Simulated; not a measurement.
# An interface of Au on TiO2

Aim: for TiO2, strain Au to the base's plane, then build the interface, and read its line-up and energy.

Method: DFT PBE, scalar-relativistic, plane waves, PAW.

3 further runs of the same task are left out: 1 that didn't finish, 2 set aside as unsound or not needed.

## 1. The structure to begin with

The structure is tetragonal, space group I4_1/amd (No. 141). The conventional cell has a = 3.799 Å, b = 3.799 Å, c = 9.698 Å, α = 90.00°, β = 90.00°, γ = 90.00°. Ti (site symmetry -4m2) is surrounded by 6 O at 1.95 to 2.00 Å. O (site symmetry 2mm) has 3 Ti at 1.95 to 2.00 Å as nearest neighbours.

Coordinates:

```xyz
6
Lattice="-1.8996 1.8996 4.8489 1.8996 -1.8996 4.8489 1.8996 1.8996 -4.8489" Properties=species:S:1:pos:R:3 pbc="T T T"
Ti    0.0000    0.0000    0.0000
Ti    0.0000    1.8996    2.4244
O     0.0000    1.8996    4.4268
O     0.0000    0.0000    2.0024
O     0.0000    1.8996    0.4220
O     0.0000    0.0000    7.6953
```

It goes back to an entry of the Materials Project.

It is the result of an earlier relaxation at this level (volume 11.66 Å³/atom; gap on the mesh: 2.14 eV).

## 2. Band edges and mean potential of the bulk

Input file input.yaml:

```yaml
crystal:
  lattice:
    - [-1.8995999939, 1.8995999939, 4.8488731971]
    - [1.8995999939, -1.8995999939, 4.8488731971]
    - [1.8995999939, 1.8995999939, -4.8488731971]
  atoms:
    - { symbol: Ti, position: [0.0, 0.0, 0.0] }
    - { symbol: Ti, position: [0.75, 0.25, 0.5] }
    - { symbol: O, position: [0.9564814579, 0.4564814579, 0.5] }
    - { symbol: O, position: [0.2064814579, 0.2064814579, 0.0] }
    - { symbol: O, position: [0.5435185421, 0.0435185421, 0.5] }
    - { symbol: O, position: [0.7935185421, 0.7935185421, 0.0] }
basis:
  ecutwfc: 420
kpoints:
  mp_grid: { grid: [10, 10, 10] }
  band_path: { path: [VBM, CBM], npoints: 2 }
hamiltonian:
  xc: pbe
scf:
  occupations: { method: gaussian, width: 0.02 }
output:
  forces: true
  stress: true
  eigenvalues: true
```

Command:

```sh
$ dft run input.yaml --threads 8 --pin off --max-ram 20480MiB --backend cpu --events-out ev --progress --plain --runs-dir out
```

Log, cut to the lines that bear on the results:

```text
Warning: RAYON_NUM_THREADS=8 ignored (pool sized by the plan → 8); use --threads N
[...]
Pseudopotentials: kind: paw
Pseudopotential: Ti, paw, valence charge 12, recommended cutoff 420 eV (normal), Ti.paw
Pseudopotential: O, paw, valence charge 6, recommended cutoff 420 eV (normal), O.paw
Functional definition: PBE
[...]
Crystal: 6 atoms, lattice volume = 69.988 Å³
Basis set: ecut = 420 eV, 1365 PW (Γ), FFT grids on a1+a3, a2+a3, a3, exchange–correlation on 54×54×80 points (8 copies of the dense FFT grid, shifted against one another)
Bands: 30, of which v1, the nominal top of the filled ones, is band 24 counted from 1 (23 counted from 0)
Symmetry: 16 space group operations
[...]
NSCF: frozen V_eff on 3 k-points
NSCF: frozen V_eff on 3 k-points
SCF converged after 6 iterations
Free energy (F): -7277.499881 eV
[...]
E sigma→0 (E₀):  -7277.499881 eV
Fermi energy:    8.031846 eV
[...]
--- Forces (eV/Å), atoms counted from 1 ---
  atom   1  Ti     0.00000000     0.00000000     0.00000000
  atom   2  Ti     0.00000000     0.00000000     0.00000000
  atom   3  O     -0.00000000    -0.00000000     0.00120804
  atom   4  O      0.00000000     0.00000000     0.00120804
  atom   5  O      0.00000000    -0.00000000    -0.00120804
  atom   6  O     -0.00000000    -0.00000000    -0.00120804
[...]
--- Stress (GPa, compression-positive) ---
       -0.006487       0.000000       0.000000
        0.000000      -0.006487      -0.000000
       -0.000000      -0.000000       0.042650
  P = ⅓ Tr σ = 0.0099 GPa (0.099 kbar)
--- Band table (eV; the first three rows and the last of 102) ---
[...]
```

It took 3 s on 8 threads of Intel Xeon 6975P-C (Granite Rapids), shared host; peak memory 0.56 GiB.

This run fixes the bulk's energy and where its band edges lie against its mean electrostatic potential. Its energy with the smearing taken to zero: -1212.9166 eV/atom.

## 3. Au strained to the base's plane

The (211) plane of Au is fitted to the (101) plane of TiO2, a strain of -5.7 % along x and -0.9 % along y; the third vector and the atoms relax.

Input file input.yaml:

```yaml
crystal:
  lattice:
    - [5.5433321707, 0.0, 0.0]
    - [-2.6038346796, 7.1383280359, 0.0]
    - [-1.3298892408, 2.3794426786, 0.8839777135]
  atoms:
    - { symbol: Au, position: [0.0, 0.0, 0.0] }
    - { symbol: Au, position: [0.5, 0.0, 0.0] }
basis:
  ecutwfc: 420
kpoints:
  mp_grid: { grid: [7, 5, 38] }
hamiltonian:
  xc: pbe
scf:
  occupations: { method: gaussian, width: 0.1 }
output:
  forces: true
  stress: true
  eigenvalues: true
  write_density: true
  write_potential: true
  elf: true
  volumetric_format: npy
relax:
  adjacent_minimum: "off"
  f_tol: 0.01
  max_steps: 50
  cell: { fix: [a, b, gamma], stress_tol: 0.1 }
```

Command:

```sh
$ dft run input.yaml --threads 8 --pin off --max-ram 20480MiB --backend cpu --events-out ev --progress --plain --runs-dir out
```

Log:

```text
Warning: RAYON_NUM_THREADS=8 ignored (pool sized by the plan → 8); use --threads N
Engine: dft, x86_64-unknown-linux-gnu
[... 1 set-up line as earlier in the session ...]
Pseudopotential: Au, paw, valence charge 19, recommended cutoff 420 eV (normal), Au.paw
[... 1 set-up line as earlier in the session ...]
  parameter kappa = 0.804
  parameter beta = 0.06672455060314922
  exchange = pbe_x(kappa = kappa, mu = beta*pi^2/3)
  correlation = pbe_c(beta = beta)
Crystal: 2 atoms, lattice volume = 34.979 Å³
Basis set: ecut = 420 eV, 673 PW (Γ), exchange–correlation on 80×108×40 points (8 copies of the dense FFT grid, shifted against one another)
Bands: 23, of which v1, the nominal top of the filled ones, is band 19 counted from 1 (18 counted from 0)
Symmetry: 4 space group operations
Space group: P-1 (ITA 2), of the structure as read, at distance tolerance 3.3e-5 Å
k-points: 666 of 1330
Non-local potential: Au, projectors of the file, l = 0: 3, l = 1: 2, l = 2: 2, l = 3: 1
PAW form: soft (Blöchl's): semilocal exchange-correlation on the pseudo side does not see the compensation charge
PAW one-centre angular grid: Au, 590 points (default); XC on 64 Gauss nodes
Initial density: superposition of atomic densities (neutral atoms: chi_scale 0, normalization atom), corrected by the library's trained network
Initial wavefunctions: pseudopotential atomic-orbital guess
Functional: x = pbe(κ = 0.804, μ = 0.2195149727645171), c = pbe(β = 0.06672455060314922)
SCF iter   1: F=—  HF=-26298.605020 eV  |F-HF|=—  |Δ(HF+E_count)|=         —  Δρ=1.55e-3  dr2=1.43e-4  ethr=1.77e-3  ⟨swp⟩=4.5  Hψ=56534  notcnv=0
preconditioner: auto → Kerker (q_TF=auto, 2.766 Å⁻¹)  [metal: Δε(μ)=0.015 eV  Ē_g=10.843 eV  σ=0.100 eV  W_gap=0.09  n_scr=16 (ndim 8)  ℏωp=29.4 eV  f_vac=0.000  D(μ)=0.58/eV (n_scr^D=2)]
SCF iter   2: F=—  HF=-26298.606370 eV  |F-HF|=—  |Δ(HF+E_count)|=   1.35e-3  Δρ=8.85e-4  dr2=5.39e-5  ethr=3.76e-7  ⟨swp⟩=2.8  Hψ=35561  notcnv=0
SCF iter   3: F=—  HF=-26298.606560 eV  |F-HF|=—  |Δ(HF+E_count)|=   1.90e-4  Δρ=7.46e-5  dr2=1.07e-6  ethr=1.42e-7  ⟨swp⟩=2.0  Hψ=22552  notcnv=0
SCF iter   4: F=—  HF=-26298.606560 eV  |F-HF|=—  |Δ(HF+E_count)|=   3.96e-7  Δρ=2.37e-5  dr2=1.54e-7  ethr=2.81e-9  ⟨swp⟩=2.0  Hψ=22188  notcnv=0
iter 5 did not close the SCF: its close was put off for the readings that it lacked (scf_convergence_deferred on its scf_iter line)
SCF iter   5: F=-26298.606560 eV  HF=-26298.606560 eV  |F-HF|=3.26e-9  |Δ(HF+E_count)|=   3.96e-8  Δρ=6.38e-6  dr2=1.13e-8  ethr=4.06e-10  ⟨swp⟩=1.0  Hψ=15210  notcnv=0
SCF iter   6: F=-26298.606560 eV  HF=-26298.606560 eV  |F-HF|=2.51e-10  |Δ(HF+E_count)|=   4.06e-9  Δρ=2.00e-6  dr2=7.21e-10  ethr=2.97e-11  ⟨swp⟩=5.0  Hψ=82423  notcnv=0
SCF 1 converged in 6 iterations: F = -26298.606560 eV  dr2 = 7.21e-10
relax step   1: F+E_penalty+E_count = -26298.60656044 eV  Δ(F+E_penalty+E_count) = +0.000e0 eV  max|allowed force component| = 3.155e-30 eV/Å  Δτ_max = 0.0000 Å  P = +5.149 GPa  Ω = 34.979 Å³  fix = [a, b, gamma]  reactions: a +9.356, b +4.225 GPa; gamma -0.972 GPa/rad  (6 SCF iters, dr2 threshold 1.00e-7 eV, accepted)
Crystal: 2 atoms, lattice volume = 35.657 Å³
Basis set: ecut = 420 eV, 697 PW (Γ), exchange–correlation on 80×108×40 points (8 copies of the dense FFT grid, shifted against one another)
Initial density: handed on by an earlier stage of this run
Initial wavefunctions: those handed on with the density
iter 1 solved again at ethr=2.63e-6 eV; its pass at ethr=3.10e-3 eV (dr2=9.98e-4 eV) is discarded
SCF iter   1: F=—  HF=-26298.612116 eV  |F-HF|=—  |Δ(HF+E_count)|=         —  Δρ=2.13e-3  dr2=1.02e-3  ethr=2.63e-6  ⟨swp⟩=1.1  Hψ=87075  notcnv=0
preconditioner: auto → Kerker (q_TF=auto, 2.757 Å⁻¹)  [metal: Δε(μ)=0.010 eV  Ē_g=10.676 eV  σ=0.100 eV  W_gap=0.05  n_scr=16 (ndim 8)  ℏωp=29.2 eV  f_vac=0.000  D(μ)=0.59/eV (n_scr^D=2)]
SCF iter   2: F=—  HF=-26298.611938 eV  |F-HF|=—  |Δ(HF+E_count)|=   1.78e-4  Δρ=1.19e-3  dr2=2.85e-4  ethr=2.63e-6  ⟨swp⟩=1.0  Hψ=15318  notcnv=0
SCF iter   3: F=—  HF=-26298.611892 eV  |F-HF|=—  |Δ(HF+E_count)|=   4.57e-5  Δρ=1.91e-4  dr2=8.21e-6  ethr=7.50e-7  ⟨swp⟩=2.6  Hψ=22620  notcnv=0
SCF iter   4: F=—  HF=-26298.611891 eV  |F-HF|=—  |Δ(HF+E_count)|=   1.08e-6  Δρ=4.57e-5  dr2=4.10e-7  ethr=2.16e-8  ⟨swp⟩=2.4  Hψ=22073  notcnv=0
SCF iter   5: F=-26298.611892 eV  HF=-26298.611892 eV  |F-HF|=6.93e-9  |Δ(HF+E_count)|=   1.90e-7  Δρ=1.00e-5  dr2=3.53e-8  ethr=5.26e-10  ⟨swp⟩=7.5  Hψ=89276  notcnv=0
SCF 2 converged in 5 iterations: F = -26298.611892 eV  dr2 = 3.53e-8
relax step   2: F+E_penalty+E_count = -26298.61189151 eV  Δ(F+E_penalty+E_count) = -5.331e-3 eV  max|allowed force component| = 1.262e-29 eV/Å  Δτ_max = 0.0000 Å  P = +2.384 GPa  Ω = 35.657 Å³  energy of the carried Pulay correction = -2.270e-4 eV  fix = [a, b, gamma]  reactions: a +7.106, b +1.110 GPa; gamma -0.067 GPa/rad  (5 SCF iters, dr2 threshold 2.00e-7 eV, accepted)
Crystal: 2 atoms, lattice volume = 35.510 Å³
Basis set: ecut = 420 eV, 695 PW (Γ), exchange–correlation on 80×108×40 points (8 copies of the dense FFT grid, shifted against one another)
iter 1 solved again at ethr=5.35e-7 eV; its pass at ethr=3.10e-3 eV (dr2=2.03e-4 eV) is discarded
SCF iter   1: F=—  HF=-26298.614286 eV  |F-HF|=—  |Δ(HF+E_count)|=         —  Δρ=1.03e-3  dr2=1.47e-4  ethr=5.35e-7  ⟨swp⟩=2.1  Hψ=86613  notcnv=0
preconditioner: auto → Kerker (q_TF=auto, 2.759 Å⁻¹)  [metal: Δε(μ)=0.016 eV  Ē_g=10.699 eV  σ=0.100 eV  W_gap=0.09  n_scr=16 (ndim 8)  ℏωp=29.2 eV  f_vac=0.000  D(μ)=0.53/eV (n_scr^D=2)]
SCF iter   2: F=—  HF=-26298.614269 eV  |F-HF|=—  |Δ(HF+E_count)|=   1.70e-5  Δρ=5.80e-4  dr2=4.72e-5  ethr=3.87e-7  ⟨swp⟩=1.0  Hψ=15318  notcnv=0
SCF iter   3: F=—  HF=-26298.614264 eV  |F-HF|=—  |Δ(HF+E_count)|=   4.54e-6  Δρ=5.57e-5  dr2=5.54e-7  ethr=1.24e-7  ⟨swp⟩=2.6  Hψ=25336  notcnv=0
SCF iter   4: F=-26298.614265 eV  HF=-26298.614265 eV  |F-HF|=1.91e-8  |Δ(HF+E_count)|=   3.67e-7  Δρ=1.45e-5  dr2=5.45e-8  ethr=5.26e-10  ⟨swp⟩=8.1  Hψ=95883  notcnv=0
SCF 3 converged in 4 iterations: F = -26298.614265 eV  dr2 = 5.45e-8
relax step   3: F+E_penalty+E_count = -26298.61426453 eV  Δ(F+E_penalty+E_count) = -2.373e-3 eV  max|allowed force component| = 2.524e-29 eV/Å  Δτ_max = 0.0000 Å  P = +2.793 GPa  Ω = 35.510 Å³  energy of the carried Pulay correction = -1.821e-4 eV  fix = [a, b, gamma]  reactions: a +7.490, b +1.346 GPa; gamma -0.312 GPa/rad  (4 SCF iters, dr2 threshold 2.00e-7 eV, accepted)
Crystal: 2 atoms, lattice volume = 35.391 Å³
Basis set: ecut = 420 eV, 693 PW (Γ), exchange–correlation on 80×108×40 points (8 copies of the dense FFT grid, shifted against one another)
iter 1 solved again at ethr=4.57e-7 eV; its pass at ethr=3.10e-3 eV (dr2=1.74e-4 eV) is discarded
SCF iter   1: F=—  HF=-26298.614865 eV  |F-HF|=—  |Δ(HF+E_count)|=         —  Δρ=9.99e-4  dr2=1.20e-4  ethr=4.57e-7  ⟨swp⟩=2.0  Hψ=86688  notcnv=0
preconditioner: auto → Kerker (q_TF=auto, 2.761 Å⁻¹)  [metal: Δε(μ)=0.005 eV  Ē_g=10.722 eV  σ=0.100 eV  W_gap=0.03  n_scr=16 (ndim 8)  ℏωp=29.3 eV  f_vac=0.000  D(μ)=0.51/eV (n_scr^D=2)]
SCF iter   2: F=—  HF=-26298.614856 eV  |F-HF|=—  |Δ(HF+E_count)|=   8.61e-6  Δρ=5.67e-4  dr2=3.96e-5  ethr=3.17e-7  ⟨swp⟩=1.0  Hψ=15318  notcnv=0
SCF iter   3: F=—  HF=-26298.614855 eV  |F-HF|=—  |Δ(HF+E_count)|=   9.16e-7  Δρ=5.03e-5  dr2=4.75e-7  ethr=1.04e-7  ⟨swp⟩=2.7  Hψ=25343  notcnv=0
SCF iter   4: F=-26298.614856 eV  HF=-26298.614856 eV  |F-HF|=1.35e-8  |Δ(HF+E_count)|=   3.03e-7  Δρ=1.36e-5  dr2=5.07e-8  ethr=5.26e-10  ⟨swp⟩=8.1  Hψ=94212  notcnv=0
SCF 4 converged in 4 iterations: F = -26298.614856 eV  dr2 = 5.07e-8
relax step   4: F+E_penalty+E_count = -26298.61485574 eV  Δ(F+E_penalty+E_count) = -5.912e-4 eV  max|allowed force component| = 1.578e-30 eV/Å  Δτ_max = 0.0000 Å  P = +3.177 GPa  Ω = 35.391 Å³  energy of the carried Pulay correction = -1.459e-4 eV  fix = [a, b, gamma]  reactions: a +7.802, b +1.562 GPa; gamma -0.595 GPa/rad  (4 SCF iters, dr2 threshold 2.00e-7 eV, accepted)
Crystal: 2 atoms, lattice volume = 35.412 Å³
iter 1 solved again at ethr=3.32e-7 eV; its pass at ethr=3.10e-3 eV (dr2=1.26e-4 eV) is discarded
SCF iter   1: F=—  HF=-26298.614997 eV  |F-HF|=—  |Δ(HF+E_count)|=         —  Δρ=3.32e-4  dr2=1.33e-5  ethr=3.32e-7  ⟨swp⟩=2.3  Hψ=72818  notcnv=0
preconditioner: auto → Kerker (q_TF=auto, 2.761 Å⁻¹)  [metal: Δε(μ)=0.001 eV  Ē_g=10.721 eV  σ=0.100 eV  W_gap=0.01  n_scr=16 (ndim 8)  ℏωp=29.3 eV  f_vac=0.000  D(μ)=0.52/eV (n_scr^D=2)]
SCF iter   2: F=—  HF=-26298.614996 eV  |F-HF|=—  |Δ(HF+E_count)|=   1.27e-6  Δρ=1.91e-4  dr2=4.65e-6  ethr=3.49e-8  ⟨swp⟩=1.6  Hψ=16106  notcnv=0
SCF iter   3: F=-26298.614995 eV  HF=-26298.614995 eV  |F-HF|=2.09e-8  |Δ(HF+E_count)|=   6.45e-7  Δρ=1.35e-5  dr2=2.32e-8  ethr=4.78e-10  ⟨swp⟩=6.6  Hψ=102568  notcnv=0
SCF 5 converged in 3 iterations: F = -26298.614995 eV  dr2 = 2.32e-8
relax step   5: F+E_penalty+E_count = -26298.61499508 eV  Δ(F+E_penalty+E_count) = -1.393e-4 eV  max|allowed force component| = 2.524e-29 eV/Å  Δτ_max = 0.0000 Å  P = +3.104 GPa  Ω = 35.412 Å³  energy of the carried Pulay correction = -1.523e-4 eV  fix = [a, b, gamma]  reactions: a +7.766, b +1.443 GPa; gamma -0.553 GPa/rad  (3 SCF iters, dr2 threshold 1.82e-7 eV, accepted)
Crystal: 2 atoms, lattice volume = 35.446 Å³
Basis set: ecut = 420 eV, 691 PW (Γ), exchange–correlation on 80×108×40 points (8 copies of the dense FFT grid, shifted against one another)
iter 1 solved again at ethr=4.39e-7 eV; its pass at ethr=3.10e-3 eV (dr2=1.67e-4 eV) is discarded
SCF iter   1: F=—  HF=-26298.615045 eV  |F-HF|=—  |Δ(HF+E_count)|=         —  Δρ=3.73e-4  dr2=1.83e-5  ethr=4.39e-7  ⟨swp⟩=2.5  Hψ=73977  notcnv=0
preconditioner: auto → Kerker (q_TF=auto, 2.760 Å⁻¹)  [metal: Δε(μ)=0.003 eV  Ē_g=10.711 eV  σ=0.100 eV  W_gap=0.02  n_scr=16 (ndim 8)  ℏωp=29.3 eV  f_vac=0.000  D(μ)=0.52/eV (n_scr^D=2)]
SCF iter   2: F=—  HF=-26298.615044 eV  |F-HF|=—  |Δ(HF+E_count)|=   9.86e-7  Δρ=2.17e-4  dr2=6.49e-6  ethr=4.82e-8  ⟨swp⟩=1.5  Hψ=15929  notcnv=0
SCF iter   3: F=-26298.615044 eV  HF=-26298.615044 eV  |F-HF|=2.82e-8  |Δ(HF+E_count)|=   7.23e-7  Δρ=1.72e-5  dr2=4.54e-8  ethr=1.30e-10  ⟨swp⟩=6.6  Hψ=102746  notcnv=0
SCF 6 converged in 3 iterations: F = -26298.615044 eV  dr2 = 4.54e-8
relax step   6: F+E_penalty+E_count = -26298.61504357 eV  Δ(F+E_penalty+E_count) = -4.848e-5 eV  max|allowed force component| = 2.524e-29 eV/Å  Δτ_max = 0.0000 Å  P = +2.984 GPa  Ω = 35.446 Å³  energy of the carried Pulay correction = -1.630e-4 eV  fix = [a, b, gamma]  reactions: a +7.685, b +1.259 GPa; gamma -0.508 GPa/rad  (3 SCF iters, dr2 threshold 4.93e-8 eV, accepted)
Initial wavefunctions: pseudopotential atomic-orbital guess (no wavefunctions were taken with the density)
iter 1 solved again at ethr=4.21e-9 eV; its pass at ethr=3.10e-3 eV (dr2=1.60e-6 eV) is discarded
SCF iter   1: F=—  HF=-26298.615026 eV  |F-HF|=—  |Δ(HF+E_count)|=         —  Δρ=3.52e-4  dr2=1.28e-6  ethr=4.21e-9  ⟨swp⟩=4.3  Hψ=109669  notcnv=0
preconditioner: auto → Kerker (q_TF=auto, 2.760 Å⁻¹)  [metal: Δε(μ)=0.008 eV  Ē_g=10.713 eV  σ=0.100 eV  W_gap=0.04  n_scr=16 (ndim 8)  ℏωp=29.3 eV  f_vac=0.000  D(μ)=0.52/eV (n_scr^D=2)]
SCF iter   2: F=—  HF=-26298.615139 eV  |F-HF|=—  |Δ(HF+E_count)|=   1.13e-4  Δρ=1.79e-4  dr2=3.38e-7  ethr=3.36e-9  ⟨swp⟩=1.0  Hψ=15318  notcnv=0
SCF iter   3: F=—  HF=-26298.615178 eV  |F-HF|=—  |Δ(HF+E_count)|=   3.90e-5  Δρ=2.78e-6  dr2=1.42e-9  ethr=8.90e-10  ⟨swp⟩=2.6  Hψ=22614  notcnv=0
SCF iter   4: F=—  HF=-26298.615178 eV  |F-HF|=—  |Δ(HF+E_count)|=   1.26e-9  Δρ=6.03e-7  dr2=8.99e-11  ethr=1.00e-12  ⟨swp⟩=6.7  Hψ=80127  notcnv=0
SCF iter   5: F=-26298.615178 eV  HF=-26298.615178 eV  |F-HF|=7.28e-12  |Δ(HF+E_count)|=  4.00e-11  Δρ=1.31e-7  dr2=5.29e-12  ethr=1.00e-12  ⟨swp⟩=5.0  Hψ=63355  notcnv=0
SCF 7 converged in 5 iterations: F = -26298.615178 eV  dr2 = 5.29e-12
relax step   7: F+E_penalty+E_count = -26298.61517770 eV  Δ(F+E_penalty+E_count) = -1.341e-4 eV  max|allowed force component| = 0.000e0 eV/Å  Δτ_max = 0.0000 Å  P = +2.980 GPa  Ω = 35.446 Å³  fix = [a, b, gamma]  reactions: a +7.681, b +1.254 GPa; gamma -0.507 GPa/rad  stress off target by 1.75e-2 GPa on what of the cell is left free  SCF on the basis re-selected at this cell (its energy is not comparable with the rows above)  (5 SCF iters)
basis re-selected at this cell: Δ(F+E_penalty+E_count) = -1.341e-4 eV, ΔP = -0.004 GPa vs the last step (what re-selecting the basis moved, of the pressure what is left beyond the Pulay correction that the steps carried, after the strain that the cell walked since its last selection, with what the two solves' SCF thresholds leave and, on support functions, any second-order correction that the steps lacked; it is no measure of the basis error at this ecutwfc). This SCF's stress stands 1.75e-2 GPa from its target on what of the cell is left free (relax.cell.stress_tol is 1.00e-1 GPa) and its largest allowed force component is 0.00e0 eV/Å (relax.f_tol is 1.00e-2 eV/Å): within both
SCF converged after 5 iterations
Free energy (F): -26298.615178 eV
Harris-Foulkes:  -26298.615178 eV  (|F-HF|=7.28e-12)
Internal energy: -26298.612570 eV  (E = F + TS)
E sigma→0 (E₀):  -26298.613874 eV
Entropy (-TS):   -0.002608 eV (-1.304 meV/atom)
Fermi energy:    19.595933 eV
--- Per-component energies (eV) ---
  E_band       = -448.114825
  E_kinetic    = 1209.009876
  E_local      = -3532.519593  (includes V_loc(G=0)·N_el)
  E_nonlocal   = 148.563111
  E_hartree    = 1500.014063
  E_xc         = -455.727187
  E_vxc        = -550.074341  (∫ρ·V_xc dr)
  E_paw        = -19413.453539  (= ΣΔE_a)
  E_vpaw       = -723.124818  (= ΣTr[D̂ρ^β])
  E_aug_tail   = 0.002852  (compensation charges beyond the density's cutoff)
  E_ewald      = -5754.502153
  E_smearing   = -0.002608  (= −TS)
  E_closure    = -0.000000  (closes the sum)
  Σ components = -26298.615178   (vs F -26298.615178, Δ=0.00e0)
--- Forces (eV/Å), atoms counted from 1 ---
  atom   1  Au     0.00000000     0.00000000     0.00000000
  atom   2  Au     0.00000000     0.00000000     0.00000000
  max |Σ_I F_I| component: 0.00e0 eV/Å
--- Stress (GPa, compression-positive) ---
        7.663669       0.044894      -0.110476
        0.044894       1.269922       0.013757
       -0.110476       0.013757       0.005560
  P = ⅓ Tr σ = 2.9797 GPa (29.797 kbar)
--- Band table (eV; the first three rows and the last of 666) ---
  k-point 0: bands = ["-85.7439", "-85.7313", "-37.3355", "-37.1511", "-37.1133", "-37.1086", "-37.1036", "-37.0969", "10.1140", "12.6869", "14.4934", "14.6767", "15.1361", "15.3836", "15.6069", "16.0948", "16.9406", "17.4070", "17.8914", "19.0537", "22.9917", "33.0161", "34.0502"]
  k-point 1: bands = ["-85.7436", "-85.7313", "-37.3331", "-37.1525", "-37.1156", "-37.1104", "-37.1056", "-37.1033", "10.2747", "12.7882", "14.4672", "14.6562", "15.1572", "15.4434", "15.6477", "16.0866", "16.9459", "16.9560", "17.6968", "19.5291", "23.2733", "33.0266", "34.0497"]
  k-point 2: bands = ["-85.7426", "-85.7311", "-37.3273", "-37.1562", "-37.1247", "-37.1221", "-37.1152", "-37.1077", "10.7349", "13.0583", "14.4082", "14.6120", "15.1694", "15.5464", "15.7523", "16.1266", "16.1300", "16.9799", "17.5939", "20.0442", "24.1178", "32.7411", "33.2128"]
  k-point 665: bands = ["-85.7375", "-85.7359", "-37.2398", "-37.2020", "-37.1421", "-37.1375", "-37.1246", "-37.1126", "12.3513", "12.5066", "14.5815", "14.6067", "15.1960", "15.2746", "15.8332", "15.8596", "16.1148", "16.4267", "17.0630", "17.2950", "31.2568", "31.2921", "33.0876"]
--- Relaxed structure (6 steps of the walk, 6 accepted, 1 SCFs on fresh bases) ---
  F+E_penalty+E_count = -26298.61517770 eV   max|allowed force component| = 0.000e0 eV/Å   (the final SCF, on the basis selected at the relaxed cell)
  cell:  # Å, volume = 35.4460 Å³
    - [5.5427808761667245, 0.0009063212119357745, -0.07817219518411091]
    - [-2.6024086243506153, 7.135983619179185, 0.20221109147430347]
    - [-1.3418338214743437, 2.399079417546827, 0.9706770995096958]
  atoms:
    - { symbol: Au, position: [0.0, 0.0, 0.0] }
    - { symbol: Au, position: [0.5000000000000001, 1.734723475976807e-18, 6.938893903907228e-18] }
```

Run time: 25 s. Hardware: 8 threads of Intel Xeon 6975P-C (Granite Rapids), shared host; peak memory 0.81 GiB.

Relaxation path:

```
step  E - E(step 1) (eV/cell)  largest force component (eV/Å)  pressure (GPa)  volume (Å³)
   1                   0.0000                          0.0000            5.15        34.98
   2                  -0.0053                          0.0000            2.38        35.66
   3                  -0.0077                          0.0000            2.79        35.51
   4                  -0.0083                          0.0000            3.18        35.39
   5                  -0.0084                          0.0000            3.10        35.41
   6                  -0.0085                          0.0000            2.98        35.45
   7                  -0.0086                          0.0000            2.98        35.45
```

Step 1 is the start. Step 7 repeats the geometry before it on a plane-wave basis chosen anew for that cell, so its energy need not be comparable with the rows above.

|  | before | after | change |
| --- | --- | --- | --- |
| a (Å) | 5.543 | 5.543 | 0.0 % |
| b (Å) | 7.598 | 7.598 | 0.0 % |
| c (Å) | 2.866 | 2.915 | +1.7 % |
| α (°) | 20.10 | 20.05 | -0.2 % |
| β (°) | 117.65 | 117.70 | 0.0 % |
| volume (Å³/atom) | 17.49 | 17.72 | +1.3 % |
| shortest distance (Å) | 2.772 | 2.772 | 0.0 % |
| space group (0.01 Å) | P-1 | P-1 | same |

Forces and stress were held to the start's 4 operations: a distortion of lower symmetry was not tested.

(Continued in part 2 of 4.)
